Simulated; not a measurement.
# CH6B2S: one molecule under many settings, part 2 of 2

Gaussian basis; the settings change from run to run. The steps go on from the part before.

## (9) r2SCAN50/def2-SVP

This run has D3(BJ) with three-body dispersion.

Input file in.yaml:

```yaml
crystal:
  periodic: [false, false, false]
  atoms:
    - {symbol: B, position_ang: [-0.769144, 1.248277, -0.113000]}
    - {symbol: C, position_ang: [-0.368077, -0.033360, 0.662377]}
    - {symbol: B, position_ang: [1.018975, -0.434946, 0.058780]}
    - {symbol: S, position_ang: [1.267192, -1.728429, -1.135723]}
    - {symbol: H, position_ang: [-1.614677, 1.215907, -0.959773]}
    - {symbol: H, position_ang: [-0.201200, 2.281459, 0.094296]}
    - {symbol: H, position_ang: [-0.161504, 0.237809, 1.706035]}
    - {symbol: H, position_ang: [-1.104274, -0.835599, 0.596347]}
    - {symbol: H, position_ang: [2.019685, 0.153028, 0.342578]}
    - {symbol: H, position_ang: [-0.003776, -2.155345, -1.248919]}
basis:
  gaussian: {orbitals: def2-SVP}
hamiltonian: {xc: {name: r2SCAN50}, dispersion: d3bjatm}
output: {forces: true}
```

Run with:

```console
$ dft run in.yaml --threads 2 --pin off --events-out ev --progress --plain --max-ram 4352MiB
```

The log of the run:

```text
Functional definition: r2SCAN50
  name "r2SCAN50"
  cite "Bursch, Neugebauer, Ehlert & Grimme, J. Chem. Phys. 156, 134105 (2022) doi:10.1063/5.0086040"
  cite "Furness, Kaplan, Ning, Perdew & Sun, J. Phys. Chem. Lett. 11, 8208 (2020) doi:10.1021/acs.jpclett.0c02405"
  cite "Furness, Kaplan, Ning, Perdew & Sun, J. Phys. Chem. Lett. 11, 9248 (2020) doi:10.1021/acs.jpclett.0c03077"
  parent r2scan
  parameter a = 0.5
  parameter k0 = 0.174
  parameter k1 = 0.065
  parameter a1 = 4.9479
  exchange = (1 - a)*r2scan_x(k0 = k0, k1 = k1, a1 = a1) + a*exact_x
  correlation = r2scan_c
906 factors; integrals over basis functions are off by at most 1.3e-3 eV
mean field evaluation 1: about -13312.0467 eV, gradient 3.2e1 eV
mean field evaluation 2: about -13313.0078 eV, gradient 2.6e1 eV
mean field evaluation 4: about -13314.7768 eV, gradient 9.8e-1 eV
mean field evaluation 8: about -13315.0963 eV, gradient 1.3e-1 eV
mean field evaluation 16: about -13315.0964 eV, gradient 1.0e-4 eV
mean field -13315.09638520 eV, -489.3207668596 hartree, gradient 1.8e-5 eV, S^2 0.000000; 0 other end points of the search recorded, 0 dependent functions left out
the calculation of the forces begins
reference -13315.09639102 eV, -489.3207670736 hartree; 19, 19 occupied and 71, 71 virtual orbitals, 906 factors
Total energy: -13315.16842397 eV, -489.3234142356 hartree
Atom 0 at    -0.769144     1.248277    -0.113000 Å, force     0.005053    -0.075580     0.042420 eV/Å
Atom 1 at    -0.368077    -0.033360     0.662377 Å, force     0.079720    -0.035486     0.023009 eV/Å
Atom 2 at     1.018975    -0.434946     0.058780 Å, force    -0.113259    -0.050156    -0.000604 eV/Å
Atom 3 at     1.267192    -1.728429    -1.135723 Å, force    -0.157527    -0.014474     0.015441 eV/Å
Atom 4 at    -1.614677     1.215907    -0.959773 Å, force    -0.052243     0.010205    -0.052334 eV/Å
Atom 5 at    -0.201200     2.281459     0.094296 Å, force     0.029833     0.065814     0.012906 eV/Å
Atom 6 at    -0.161504     0.237809     1.706035 Å, force    -0.014927    -0.010158    -0.064407 eV/Å
Atom 7 at    -1.104274    -0.835599     0.596347 Å, force     0.017757     0.032172    -0.002759 eV/Å
Atom 8 at     2.019685     0.153028     0.342578 Å, force     0.059561     0.033533     0.013580 eV/Å
Atom 9 at    -0.003776    -2.155345    -1.248919 Å, force     0.146032     0.044129     0.012748 eV/Å
Dipole moment:    -0.239803    -0.097880     0.139126 e Å
```

It took 6.5 s on 2 threads of Intel Xeon at 2.50GHz, shared host.

Largest force 0.159 eV/Å, dipole 1.41 D.

## (10) PBE0-DH/ANO-RCC-VTZP

Options: charge -1, multiplicity 2.

Edit in.yaml of step 9 so:

```diff
@@ -14,4 +14,5 @@
 basis:
-  gaussian: {orbitals: def2-SVP}
-hamiltonian: {xc: {name: r2SCAN50}, dispersion: d3bjatm}
-output: {forces: true}
+  gaussian: {orbitals: ANO-RCC-VTZP}
+total_charge: -1
+magnetization: {spin_polarized: true, initial_magnetization: 1}
+hamiltonian: {xc: {name: PBE0-DH}}
```

The command is unchanged.

The log of the run:

```text
Functional definition: PBE0-DH
  name "PBE0-DH"
  cite "Brémond & Adamo, J. Chem. Phys. 135, 024106 (2011) doi:10.1063/1.3604569"
  cite "Perdew, Burke & Ernzerhof, Phys. Rev. Lett. 77, 3865 (1996) doi:10.1103/PhysRevLett.77.3865"
  parameter a = 1/2
  parameter c = 1/8
  exchange = (1 - a)*pbe_x + a*exact_x
  correlation = (1 - c)*pbe_c + c*(mp2_os + mp2_ss)
1219 factors; integrals over basis functions are off by at most 1.2e-3 eV
mean field evaluation 1: about -13342.2694 eV, gradient 2.1e1 eV
mean field evaluation 2: about -13342.3273 eV, gradient 2.1e1 eV
mean field evaluation 4: about -13344.9892 eV, gradient 2.1e0 eV
mean field evaluation 8: about -13345.0302 eV, gradient 2.9e-1 eV
mean field evaluation 16: about -13345.0339 eV, gradient 3.0e-3 eV
mean field evaluation 32: about -13345.0244 eV, gradient 1.0e0 eV
mean field -13345.03389775 eV, -490.4209501535 hartree, gradient 6.6e-6 eV, S^2 0.760619; 4 other end points of the search recorded, 0 dependent functions left out
8 core orbitals not correlated: weight in the atoms' cores, before any rotation towards them, 1.000 or more for the frozen orbitals, at most 0.000 for the correlated occupied ones
reference -13345.03394093 eV, -490.4209517401 hartree; 12, 11 occupied and 188, 189 virtual orbitals, 1219 factors
second order -20.02953742 eV of doubles, -0.00000000 eV of singles
Total energy: -13347.53763310 eV, -490.5129607306 hartree
Relativity: scalar
```

Wall time 59 s (2 threads of Intel Xeon at 2.50GHz, shared host); peak memory 0.72 GiB.

⟨S²⟩ 0.761.

## (11) The runs in one table

```csv
level,charge,multiplicity,geometry,functions,energy (eV),time
wB97X/x2c-TZVPPall,0,1,scaled,219,-13352.431,35 s
PBE0/def2-TZVPD,0,3,relaxed,211,-13312.496,82 s
r2SCANh/def2-TZVP,0,1,relaxed,166,-13321.638,13 s
PBE0/6-31G,1,2,relaxed,52,-13303.594,34 s
PBEsol/6-31++G**,0,1,scaled,116,-13277.049,5.5 s
B3LYP5/cc-pVTZ-DK,0,1,relaxed,208,-13351.881,13 s
HF/cc-pVDZ,0,1,scaled,90,-13278.524,0.92 s
r2SCAN50/def2-SVP,0,1,relaxed,90,-13315.168,6.5 s
PBE0-DH/ANO-RCC-VTZP,-1,2,relaxed,208,-13347.538,59 s
```

## (12) Outcome

The summary covers parts 1 to 2.

| quantity | value |
| --- | --- |
| runs | 9 |
| quickest | HF/cc-pVDZ, 0.92 s |
| slowest | PBE0/def2-TZVPD, 82 s |
| spread of total energies, same state and geometry | 36.7 eV |
| dipole, same state and geometry | 1.25 to 1.41 D |

PBE0/def2-TZVPD took 89 times as long as HF/cc-pVDZ. The jobs differ in tasks and options as well as level. Total energies at one charge and spin differ by 37 eV between levels, so only differences within one level mean anything. Some of these runs are scalar-relativistic and others not, which shifts the totals of all-electron atoms past neon by eV; core potentials, where a basis has them, take the core out of the total altogether. At the PBE0-D4/def2-TZVP geometry and in the same state, runs without warnings or point charges leave forces up to 0.29 eV/Å (B3LYP5/cc-pVTZ-DK), against 4.6 eV/Å where the atoms were moved. At that geometry and state the dipole changes by 13 % between the lowest and highest value.
